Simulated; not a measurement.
ScNb: the effect of target pressure

ScNb:

```
Nb Sc
1.0
     3.06564    0.00000    0.00000
    -1.53282    2.65493    0.00000
     0.00000    0.00000    5.07219
Nb Sc
1 1
Direct
  0.33333 0.66667 0.50000
  0.00000 0.00000 0.00000
```

The cell comes from a database or a generator and needn't be the stable form of this composition.

Alike in all runs:

* Program: an electronic-structure code
* Task: relaxation of cell and atoms
* Functional: PBEsol
* Potentials or basis: built-in PAW
* Cutoff: 420 eV (not typed: the program's choice for these potentials)
* k mesh: 10 × 10 × 5
* Occupations: fermi-dirac, width 0.05 eV
* Spin: no spin polarisation

Each run relaxes the cell or the atoms first.

```csv
target pressure,relaxed volume (Å³/atom)
0 GPa,19.82
2 GPa,?
5 GPa,18.98
10 GPa,18.26
20 GPa,17.06
30 GPa,16.13
```

Task: What does the run with target pressure 2 GPa give?

Result: Relaxed volume 19.46 Å³/atom.

Worked out: In Murnaghan's law V^(-B') rises as a straight line in P. The other rows fit best with B' = 2.8, V0 = 19.83 Å³/atom and B0 = 107 GPa, which gives 19.47 Å³/atom at 2 GPa, against the run's 19.46.

Caveats: the plane-wave basis is chosen anew once the cell has moved, so the energies of steps on either side of that aren't comparable; the PAW data sets come from PBE, with cores solved anew for the run's functional, which leaves a small shift of forces and pressure; the volume moved by over 15 % (some runs).

Run times: 6 timed runs behind this (PBEsol cell relaxation; inputs of 2 atoms) took 4.3 to 7.2 s of wall time each (median 4.7 s), on 2 threads of Intel Xeon 6975P-C (Granite Rapids). Launch command: `dft run input.yaml --threads 2 --pin off --max-ram 5632MiB --backend cpu --events-out ev --progress --plain --runs-dir out`. The hosts were shared, so the times are rough. The program was a development build.
